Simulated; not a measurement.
# AlTl: a trial structure relaxed

Aim: relax a trial structure of AlTl and see where it ends.

Program: an electronic-structure code. Level of theory: DFT PBE, scalar-relativistic, plane waves, PAW. These are calculated values, not measurements.

### Step 1. The starting structure

It takes space group F-43m (No. 216, cubic). Conventional cell: a = 6.139 Å, b = 6.139 Å, c = 6.139 Å, α = 90.00°, β = 90.00°, γ = 90.00°. Al (site symmetry -43m) has 4 Tl at 2.66 Å as nearest neighbours. Around Tl (site symmetry -43m) lie 4 Al at 2.66 Å.

Coordinates:

```cif
data_structure
_symmetry_space_group_name_H-M 'P 1'
_symmetry_Int_Tables_number 1
_cell_length_a 4.3410
_cell_length_b 4.3410
_cell_length_c 4.3410
_cell_angle_alpha 60.000
_cell_angle_beta 60.000
_cell_angle_gamma 60.000
_cell_volume 57.85
loop_
_atom_site_label
_atom_site_type_symbol
_atom_site_fract_x
_atom_site_fract_y
_atom_site_fract_z
_atom_site_occupancy
Al1 Al 0.00000 0.00000 0.00000 1
Tl1 Tl 0.25000 0.25000 0.25000 1
```

Recipe of the guess: species swapped into a database cell of CdTe (F-43m, No. 216), with Al on the Cd sites and Tl on the Te sites. The dimensions are guesses.

### Step 2. Probe: one point on a coarse mesh

input.yaml reads:

```yaml
crystal:
  lattice:
    - [0.0, 3.06958058, 3.06958058]
    - [3.06958058, 0.0, 3.06958058]
    - [3.06958058, 3.06958058, 0.0]
  atoms:
    - { symbol: Al, position: [0.0, 0.0, 0.0] }
    - { symbol: Tl, position: [0.25, 0.25, 0.25] }
basis:
  ecutwfc: 420
kpoints:
  mp_grid: { grid: [6, 6, 6] }
hamiltonian:
  xc: pbe
scf:
  occupations: { method: gaussian, width: 0.1 }
  lower_state_search: "off"
output:
  forces: true
  stress: true
  eigenvalues: true
```

Command:

```console
$ dft run input.yaml --threads 1 --pin off --max-ram 2048MiB --backend cpu --events-out ev --progress --plain --runs-dir out
```

Log:

```text
Warning: RAYON_NUM_THREADS=1 ignored (pool sized by the plan → 1); use --threads N
Engine: dft, aarch64-unknown-linux-gnu
Pseudopotentials: kind: paw
Pseudopotential: Al, paw, valence charge 3, recommended cutoff 420 eV (normal), Al.paw
Pseudopotential: Tl, paw, valence charge 13, recommended cutoff 420 eV (normal), Tl.paw
Functional definition: PBE
  parameter kappa = 0.804
  parameter beta = 0.06672455060314922
  exchange = pbe_x(kappa = kappa, mu = beta*pi^2/3)
  correlation = pbe_c(beta = beta)
Crystal: 2 atoms, lattice volume = 57.845 Å³
Basis set: ecut = 420 eV, 1139 PW (Γ), exchange–correlation on 60×60×60 points (8 copies of the dense FFT grid, shifted against one another)
Bands: 12, of which v1, the nominal top of the filled ones, is band 8 counted from 1 (7 counted from 0)
Symmetry: 24 space group operations
Space group: F-43m (ITA 216), of the structure as read, at distance tolerance 3.9e-5 Å
k-points: 16 of 216 (time reversal used)
Non-local potential: Al, projectors of the file, l = 0: 2, l = 1: 2, l = 2: 1
Non-local potential: Tl, projectors of the file, l = 0: 2, l = 1: 2, l = 2: 2, l = 3: 1
PAW form: soft (Blöchl's): semilocal exchange-correlation on the pseudo side does not see the compensation charge
PAW one-centre angular grid: Al, 110 points (default); XC on 64 Gauss nodes
PAW one-centre angular grid: Tl, 590 points (default); XC on 64 Gauss nodes
Initial density: superposition of atomic densities (neutral atoms: chi_scale 0, normalization atom), corrected by the library's trained network
Initial wavefunctions: pseudopotential atomic-orbital guess
Functional: x = pbe(κ = 0.804, μ = 0.2195149727645171), c = pbe(β = 0.06672455060314922)
SCF iter   1: F=—  HF=-11980.294279 eV  |F-HF|=—  |Δ(HF+E_count)|=         —  Δρ=1.07e-3  dr2=7.93e-4  ethr=1.77e-3  ⟨swp⟩=5.6  Hψ=1239  notcnv=0
preconditioner: auto → Kerker (q_TF=auto, 2.202 Å⁻¹)  [metal: Δε(μ)=0.060 eV  Ē_g=12.776 eV  σ=0.100 eV  W_gap=0.33  n_scr=14 (ndim 8)  ℏωp=19.5 eV  f_vac=0.000  D(μ)=1.67/eV (n_scr^D=14)]
SCF iter   2: F=—  HF=-11980.293792 eV  |F-HF|=—  |Δ(HF+E_count)|=   4.87e-4  Δρ=5.15e-4  dr2=1.90e-4  ethr=4.96e-6  ⟨swp⟩=2.4  Hψ=426  notcnv=0
SCF iter   3: F=—  HF=-11980.294017 eV  |F-HF|=—  |Δ(HF+E_count)|=   2.25e-4  Δρ=2.24e-4  dr2=5.42e-5  ethr=1.19e-6  ⟨swp⟩=2.0  Hψ=225  notcnv=0
SCF iter   4: F=—  HF=-11980.294085 eV  |F-HF|=—  |Δ(HF+E_count)|=   6.88e-5  Δρ=6.74e-5  dr2=5.21e-6  ethr=3.39e-7  ⟨swp⟩=2.0  Hψ=231  notcnv=0
SCF iter   5: F=—  HF=-11980.294089 eV  |F-HF|=—  |Δ(HF+E_count)|=   3.34e-6  Δρ=1.20e-5  dr2=1.45e-7  ethr=3.25e-8  ⟨swp⟩=2.0  Hψ=231  notcnv=0
SCF iter   6: F=-11980.294089 eV  HF=-11980.294089 eV  |F-HF|=2.07e-9  |Δ(HF+E_count)|=   6.66e-8  Δρ=3.67e-6  dr2=1.03e-8  ethr=6.25e-10  ⟨swp⟩=5.8  Hψ=897  notcnv=0
SCF 1 converged in 6 iterations: F = -11980.294089 eV  dr2 = 1.03e-8
SCF converged after 6 iterations
Free energy (F): -11980.294089 eV
Harris-Foulkes:  -11980.294089 eV  (|F-HF|=2.07e-9)
Internal energy: -11980.285715 eV  (E = F + TS)
E sigma→0 (E₀):  -11980.289902 eV
Entropy (-TS):   -0.008374 eV (-4.187 meV/atom)
Fermi energy:    6.226007 eV
--- Per-component energies (eV) ---
  E_band       = -39.098413
  E_kinetic    = 355.743093
  E_local      = -1188.282995  (includes V_loc(G=0)·N_el)
  E_nonlocal   = 327.512355
  E_hartree    = 456.742279
  E_xc         = -268.922428
  E_vxc        = -169.318165  (∫ρ·V_xc dr)
  E_paw        = -10632.616306  (= ΣΔE_a)
  E_vpaw       = -278.240431  (= ΣTr[D̂ρ^β])
  E_aug_tail   = 0.000032  (compensation charges beyond the density's cutoff)
  E_ewald      = -1030.461745
  E_smearing   = -0.008374  (= −TS)
  E_closure    = 0.000000  (closes the sum)
  Σ components = -11980.294089   (vs F -11980.294089, Δ=0.00e0)
--- Forces (eV/Å), atoms counted from 1 ---
  atom   1  Al     0.00000000     0.00000000    -0.00000000
  atom   2  Tl    -0.00000000     0.00000000    -0.00000000
  max |Σ_I F_I| component: 1.67e-16 eV/Å
--- Stress (GPa, compression-positive) ---
        4.337392      -0.000000       0.000000
       -0.000000       4.337392      -0.000000
        0.000000      -0.000000       4.337392
  P = ⅓ Tr σ = 4.3374 GPa (43.374 kbar)
--- Band table (eV; the first three rows and the last of 16) ---
  k-point 0: bands = ["-5.4510", "-5.4510", "-5.4510", "-5.2590", "-5.2590", "-3.0818", "9.0002", "9.0002", "9.0002", "9.6838", "10.5754", "10.5754"]
  k-point 1: bands = ["-5.4621", "-5.4352", "-5.4352", "-5.2585", "-5.2585", "-2.7627", "6.1460", "8.4002", "8.4002", "9.7400", "11.2535", "11.2535"]
  k-point 2: bands = ["-5.4870", "-5.4109", "-5.4109", "-5.2495", "-5.2495", "-1.8742", "3.3315", "7.7224", "7.7224", "9.2458", "11.5852", "11.5852"]
  k-point 15: bands = ["-5.5226", "-5.3644", "-5.3269", "-5.3050", "-5.2262", "-0.1372", "1.9884", "4.8817", "5.0936", "10.3439", "10.9043", "13.7192"]
```

Wall time 0.94 s (1 thread of Arm Neoverse V2, shared host); peak memory 0.28 GiB.

From the probe: pressure 4.3 GPa, largest force 0.00 eV/Å, gap on this mesh none (metal). A cheap, loose relaxation comes first.

### Step 3. Coarse relaxation

Edit input.yaml of step 2 so:

```diff
@@ -21 +21,6 @@
   eigenvalues: true
+relax:
+  adjacent_minimum: "off"
+  f_tol: 0.04
+  max_steps: 70
+  cell: { stress_tol: 0.4 }
```

Command:

```console
$ dft run input.yaml --threads 1 --pin off --max-ram 2048MiB --backend cpu --events-out ev --progress --plain --runs-dir out
```

Log:

```text
Warning: RAYON_NUM_THREADS=1 ignored (pool sized by the plan → 1); use --threads N
[... 9 set-up lines as earlier in the session ...]
Crystal: 2 atoms, lattice volume = 57.845 Å³
Basis set: ecut = 420 eV, 1139 PW (Γ), exchange–correlation on 60×60×60 points (8 copies of the dense FFT grid, shifted against one another)
Bands: 12, of which v1, the nominal top of the filled ones, is band 8 counted from 1 (7 counted from 0)
[... 2 set-up lines as earlier in the session ...]
k-points: 16 of 216 (time reversal used)
[... 8 set-up lines as earlier in the session ...]
SCF iter   1: F=—  HF=-11980.294279 eV  |F-HF|=—  |Δ(HF+E_count)|=         —  Δρ=1.07e-3  dr2=7.93e-4  ethr=1.77e-3  ⟨swp⟩=5.6  Hψ=1239  notcnv=0
preconditioner: auto → Kerker (q_TF=auto, 2.202 Å⁻¹)  [metal: Δε(μ)=0.060 eV  Ē_g=12.776 eV  σ=0.100 eV  W_gap=0.33  n_scr=14 (ndim 8)  ℏωp=19.5 eV  f_vac=0.000  D(μ)=1.67/eV (n_scr^D=14)]
SCF iter   2: F=—  HF=-11980.293792 eV  |F-HF|=—  |Δ(HF+E_count)|=   4.87e-4  Δρ=5.15e-4  dr2=1.90e-4  ethr=4.96e-6  ⟨swp⟩=2.4  Hψ=426  notcnv=0
SCF iter   3: F=—  HF=-11980.294017 eV  |F-HF|=—  |Δ(HF+E_count)|=   2.25e-4  Δρ=2.24e-4  dr2=5.42e-5  ethr=1.19e-6  ⟨swp⟩=2.0  Hψ=225  notcnv=0
SCF iter   4: F=—  HF=-11980.294085 eV  |F-HF|=—  |Δ(HF+E_count)|=   6.88e-5  Δρ=6.74e-5  dr2=5.21e-6  ethr=3.39e-7  ⟨swp⟩=2.0  Hψ=231  notcnv=0
SCF iter   5: F=—  HF=-11980.294089 eV  |F-HF|=—  |Δ(HF+E_count)|=   3.34e-6  Δρ=1.20e-5  dr2=1.45e-7  ethr=3.25e-8  ⟨swp⟩=2.0  Hψ=231  notcnv=0
SCF iter   6: F=-11980.294089 eV  HF=-11980.294089 eV  |F-HF|=2.07e-9  |Δ(HF+E_count)|=   6.66e-8  Δρ=3.67e-6  dr2=1.03e-8  ethr=6.25e-10  ⟨swp⟩=5.8  Hψ=897  notcnv=0
SCF 1 converged in 6 iterations: F = -11980.294089 eV  dr2 = 1.03e-8
relax step   1: F+E_penalty+E_count = -11980.29408879 eV  Δ(F+E_penalty+E_count) = +0.000e0 eV  max|allowed force component| = 2.128e-16 eV/Å  Δτ_max = 0.0000 Å  P = +4.337 GPa  Ω = 57.845 Å³  (6 SCF iters, dr2 threshold 1.00e-7 eV, accepted)
Crystal: 2 atoms, lattice volume = 64.798 Å³
Basis set: ecut = 420 eV, 1243 PW (Γ), exchange–correlation on 60×60×60 points (8 copies of the dense FFT grid, shifted against one another)
Initial density: handed on by an earlier stage of this run
Initial wavefunctions: those handed on with the density
iter 1 solved again at ethr=9.57e-5 eV; its pass at ethr=3.10e-3 eV (dr2=1.53e-2 eV) is discarded
SCF iter   1: F=—  HF=-11980.399083 eV  |F-HF|=—  |Δ(HF+E_count)|=         —  Δρ=4.12e-3  dr2=1.58e-2  ethr=9.57e-5  ⟨swp⟩=1.1  Hψ=1388  notcnv=0
preconditioner: auto → none  [insulator: Δε(μ)=0.143 eV  Ē_g=12.395 eV  σ=0.100 eV  W_gap=0.54  n_scr=14 (ndim 8)  ℏωp=18.5 eV  f_vac=0.000  D(μ)=1.40/eV (n_scr^D=14)  ε∞_Penn≈3.2]
SCF iter   2: F=—  HF=-11980.393904 eV  |F-HF|=—  |Δ(HF+E_count)|=   5.18e-3  Δρ=1.80e-3  dr2=1.22e-3  ethr=9.57e-5  ⟨swp⟩=2.0  Hψ=318  notcnv=0
SCF iter   3: F=—  HF=-11980.393879 eV  |F-HF|=—  |Δ(HF+E_count)|=   2.46e-5  Δρ=8.12e-4  dr2=2.61e-4  ethr=7.65e-6  ⟨swp⟩=2.0  Hψ=329  notcnv=0
SCF iter   4: F=—  HF=-11980.393938 eV  |F-HF|=—  |Δ(HF+E_count)|=   5.84e-5  Δρ=3.68e-4  dr2=4.97e-5  ethr=1.63e-6  ⟨swp⟩=1.1  Hψ=191  notcnv=0
SCF iter   5: F=—  HF=-11980.393943 eV  |F-HF|=—  |Δ(HF+E_count)|=   5.05e-6  Δρ=7.90e-5  dr2=2.31e-6  ethr=3.11e-7  ⟨swp⟩=1.8  Hψ=213  notcnv=0
SCF iter   6: F=-11980.393943 eV  HF=-11980.393943 eV  |F-HF|=1.37e-8  |Δ(HF+E_count)|=   7.74e-7  Δρ=8.44e-6  dr2=2.51e-8  ethr=1.25e-9  ⟨swp⟩=3.9  Hψ=878  notcnv=0
SCF 2 converged in 6 iterations: F = -11980.393943 eV  dr2 = 2.51e-8
relax step   2: F+E_penalty+E_count = -11980.39394336 eV  Δ(F+E_penalty+E_count) = -9.985e-2 eV  max|allowed force component| = 9.021e-17 eV/Å  Δτ_max = 0.0000 Å  P = +0.676 GPa  Ω = 64.798 Å³  energy of the carried Pulay correction = -1.584e-3 eV  (6 SCF iters, dr2 threshold 2.00e-7 eV, accepted)
Crystal: 2 atoms, lattice volume = 66.267 Å³
Basis set: ecut = 420 eV, 1291 PW (Γ), exchange–correlation on 60×60×60 points (8 copies of the dense FFT grid, shifted against one another)
iter 1 solved again at ethr=2.37e-6 eV; its pass at ethr=3.10e-3 eV (dr2=3.80e-4 eV) is discarded
SCF iter   1: F=—  HF=-11980.397126 eV  |F-HF|=—  |Δ(HF+E_count)|=         —  Δρ=6.85e-4  dr2=4.19e-4  ethr=2.37e-6  ⟨swp⟩=2.0  Hψ=1356  notcnv=0
preconditioner: auto → none  [insulator: Δε(μ)=0.141 eV  Ē_g=12.203 eV  σ=0.100 eV  W_gap=0.55  n_scr=14 (ndim 8)  ℏωp=18.2 eV  f_vac=0.000  D(μ)=1.45/eV (n_scr^D=14)  ε∞_Penn≈3.2]
SCF iter   2: F=—  HF=-11980.397000 eV  |F-HF|=—  |Δ(HF+E_count)|=   1.26e-4  Δρ=2.84e-4  dr2=3.44e-5  ethr=2.37e-6  ⟨swp⟩=2.0  Hψ=316  notcnv=0
SCF iter   3: F=—  HF=-11980.396992 eV  |F-HF|=—  |Δ(HF+E_count)|=   7.46e-6  Δρ=1.30e-4  dr2=7.56e-6  ethr=2.15e-7  ⟨swp⟩=2.0  Hψ=318  notcnv=0
SCF iter   4: F=-11980.396994 eV  HF=-11980.396994 eV  |F-HF|=2.10e-8  |Δ(HF+E_count)|=   2.00e-6  Δρ=6.48e-6  dr2=2.55e-8  ethr=1.25e-9  ⟨swp⟩=4.0  Hψ=825  notcnv=0
SCF 3 converged in 4 iterations: F = -11980.396994 eV  dr2 = 2.55e-8
relax step   3: F+E_penalty+E_count = -11980.39699437 eV  Δ(F+E_penalty+E_count) = -3.051e-3 eV  max|allowed force component| = 1.365e-16 eV/Å  Δτ_max = 0.0000 Å  P = +0.070 GPa  Ω = 66.267 Å³  energy of the carried Pulay correction = -1.896e-3 eV  (4 SCF iters, dr2 threshold 2.00e-7 eV, accepted)
Basis set: ecut = 420 eV, 1291 PW (Γ), exchange–correlation on 64×64×64 points (8 copies of the dense FFT grid, shifted against one another)
Initial wavefunctions: pseudopotential atomic-orbital guess (no wavefunctions were taken with the density)
iter 1 solved again at ethr=1.21e-7 eV; its pass at ethr=3.10e-3 eV (dr2=1.93e-5 eV) is discarded
SCF iter   1: F=—  HF=-11980.399184 eV  |F-HF|=—  |Δ(HF+E_count)|=         —  Δρ=1.49e-4  dr2=3.01e-6  ethr=1.21e-7  ⟨swp⟩=3.0  Hψ=1772  notcnv=0
preconditioner: auto → none  [insulator: Δε(μ)=0.141 eV  Ē_g=12.183 eV  σ=0.100 eV  W_gap=0.55  n_scr=14 (ndim 8)  ℏωp=18.2 eV  f_vac=0.000  D(μ)=1.45/eV (n_scr^D=14)  ε∞_Penn≈3.2]
SCF iter   2: F=—  HF=-11980.399218 eV  |F-HF|=—  |Δ(HF+E_count)|=   3.44e-5  Δρ=6.90e-5  dr2=5.23e-7  ethr=1.88e-8  ⟨swp⟩=2.0  Hψ=317  notcnv=0
SCF iter   3: F=—  HF=-11980.399226 eV  |F-HF|=—  |Δ(HF+E_count)|=   7.78e-6  Δρ=2.75e-5  dr2=6.32e-8  ethr=3.27e-9  ⟨swp⟩=2.1  Hψ=242  notcnv=0
SCF iter   4: F=—  HF=-11980.399228 eV  |F-HF|=—  |Δ(HF+E_count)|=   1.35e-6  Δρ=2.54e-6  dr2=1.31e-9  ethr=3.95e-10  ⟨swp⟩=2.0  Hψ=318  notcnv=0
SCF iter   5: F=-11980.399228 eV  HF=-11980.399228 eV  |F-HF|=3.09e-11  |Δ(HF+E_count)|=   7.83e-9  Δρ=2.44e-7  dr2=1.57e-11  ethr=8.00e-12  ⟨swp⟩=4.2  Hψ=597  notcnv=0
SCF 4 converged in 5 iterations: F = -11980.399228 eV  dr2 = 1.57e-11
relax step   4: F+E_penalty+E_count = -11980.39922753 eV  Δ(F+E_penalty+E_count) = -2.233e-3 eV  max|allowed force component| = 1.550e-16 eV/Å  Δτ_max = 0.0000 Å  P = +0.083 GPa  Ω = 66.267 Å³  stress off target by 8.32e-2 GPa  SCF on the basis re-selected at this cell (its energy is not comparable with the rows above)  (5 SCF iters)
basis re-selected at this cell: Δ(F+E_penalty+E_count) = -2.233e-3 eV, ΔP = +0.013 GPa vs the last step (what re-selecting the basis moved, of the pressure what is left beyond the Pulay correction that the steps carried, after the strain that the cell walked since its last selection, with what the two solves' SCF thresholds leave and, on support functions, any second-order correction that the steps lacked; it is no measure of the basis error at this ecutwfc). The dense FFT grid was sized anew with the basis: this SCF ran on 32×32×32 points, the steps before it on 30×30×30, so part of this shift can come from that change (see relax.cell in the input reference). This SCF's stress stands 8.32e-2 GPa from its target on what of the cell is left free (relax.cell.stress_tol is 4.00e-1 GPa) and its largest allowed force component is 1.55e-16 eV/Å (relax.f_tol is 4.00e-2 eV/Å): within both
SCF converged after 5 iterations
Free energy (F): -11980.399228 eV
Harris-Foulkes:  -11980.399228 eV  (|F-HF|=3.09e-11)
Internal energy: -11980.391963 eV  (E = F + TS)
E sigma→0 (E₀):  -11980.395596 eV
Entropy (-TS):   -0.007264 eV (-3.632 meV/atom)
Fermi energy:    4.950450 eV
--- Per-component energies (eV) ---
  E_band       = -56.155701
  E_kinetic    = 353.275691
  E_local      = -1261.247495  (includes V_loc(G=0)·N_el)
  E_nonlocal   = 327.552870
  E_hartree    = 484.882231
  E_xc         = -267.740685
  E_vxc        = -167.653668  (∫ρ·V_xc dr)
  E_paw        = -10632.299217  (= ΣΔE_a)
  E_vpaw       = -277.847509  (= ΣTr[D̂ρ^β])
  E_aug_tail   = 0.000032  (compensation charges beyond the density's cutoff)
  E_ewald      = -984.815392
  E_smearing   = -0.007264  (= −TS)
  E_closure    = 0.000000  (closes the sum)
  Σ components = -11980.399228   (vs F -11980.399228, Δ=0.00e0)
--- Forces (eV/Å), atoms counted from 1 ---
  atom   1  Al     0.00000000     0.00000000    -0.00000000
  atom   2  Tl    -0.00000000     0.00000000     0.00000000
  max |Σ_I F_I| component: 4.16e-17 eV/Å
--- Stress (GPa, compression-positive) ---
        0.083170       0.000000       0.000000
        0.000000       0.083170      -0.000000
        0.000000      -0.000000       0.083170
  P = ⅓ Tr σ = 0.0832 GPa (0.832 kbar)
--- Band table (eV; the first three rows and the last of 16) ---
  k-point 0: bands = ["-6.4836", "-6.4836", "-6.4836", "-6.3463", "-6.3463", "-3.6739", "7.1745", "7.3753", "7.3753", "7.3753", "8.9730", "8.9730"]
  k-point 1: bands = ["-6.4906", "-6.4730", "-6.4730", "-6.3459", "-6.3459", "-3.3975", "4.6091", "6.8669", "6.8669", "7.7811", "9.5713", "9.5713"]
  k-point 2: bands = ["-6.5059", "-6.4561", "-6.4561", "-6.3403", "-6.3403", "-2.6405", "2.1668", "6.2761", "6.2761", "7.3215", "9.9359", "9.9359"]
  k-point 15: bands = ["-6.5337", "-6.4249", "-6.3976", "-6.3763", "-6.3244", "-1.1663", "0.8117", "3.8681", "4.0210", "8.7480", "9.2547", "11.8176"]
--- Relaxed structure (3 steps of the walk, 3 accepted, 1 SCFs on fresh bases) ---
  F+E_penalty+E_count = -11980.39922753 eV   max|allowed force component| = 1.550e-16 eV/Å   (the final SCF, on the basis selected at the relaxed cell)
  cell:  # Å, volume = 66.2671 Å³
    - [-1.0955049870725519e-33, 3.2118561396495786, 3.2118561396495786]
    - [3.2118561396495786, -6.369215041119534e-36, 3.2118561396495786]
    - [3.2118561396495786, 3.2118561396495786, -1.3566428037584509e-33]
  atoms:
    - { symbol: Al, position: [-9.355813724443503e-34, 1.3126896168735437e-33, 4.859271745807716e-34] }
    - { symbol: Tl, position: [0.25, 0.25, 0.25] }
```

Wall time 4.3 s (1 thread of Arm Neoverse V2, shared host); peak memory 0.31 GiB.

The steps of the relaxation:

| step | energy from step 1 (eV/cell) | largest force component (eV/Å) | pressure (GPa) | volume (Å³) |
| --- | --- | --- | --- | --- |
| 1 | 0.0000 | 0.0000 | 4.34 | 57.85 |
| 2 | -0.0999 | 0.0000 | 0.68 | 64.80 |
| 3 | -0.1029 | 0.0000 | 0.07 | 66.27 |
| 4 | -0.1051 | 0.0000 | 0.08 | 66.27 |

Step 1 is the start. Step 4 repeats the geometry before it on a plane-wave basis chosen anew for that cell, so its energy need not be comparable with the rows above.

Lengths and angles in the start's conventional setting:

|  | before | after | change |
| --- | --- | --- | --- |
| a (Å) | 6.139 | 6.424 | +4.6 % |
| b (Å) | 6.139 | 6.424 | +4.6 % |
| c (Å) | 6.139 | 6.424 | +4.6 % |
| volume (Å³/atom) | 28.92 | 33.13 | +14.6 % |
| shortest distance (Å) | 2.658 | 2.782 | +4.6 % |
| space group (0.01 Å) | F-43m | F-43m | same |

The run keeps the 24 symmetry operations of the start, so it could not have lowered the symmetry.

(Part 1 of 2 ends here.)
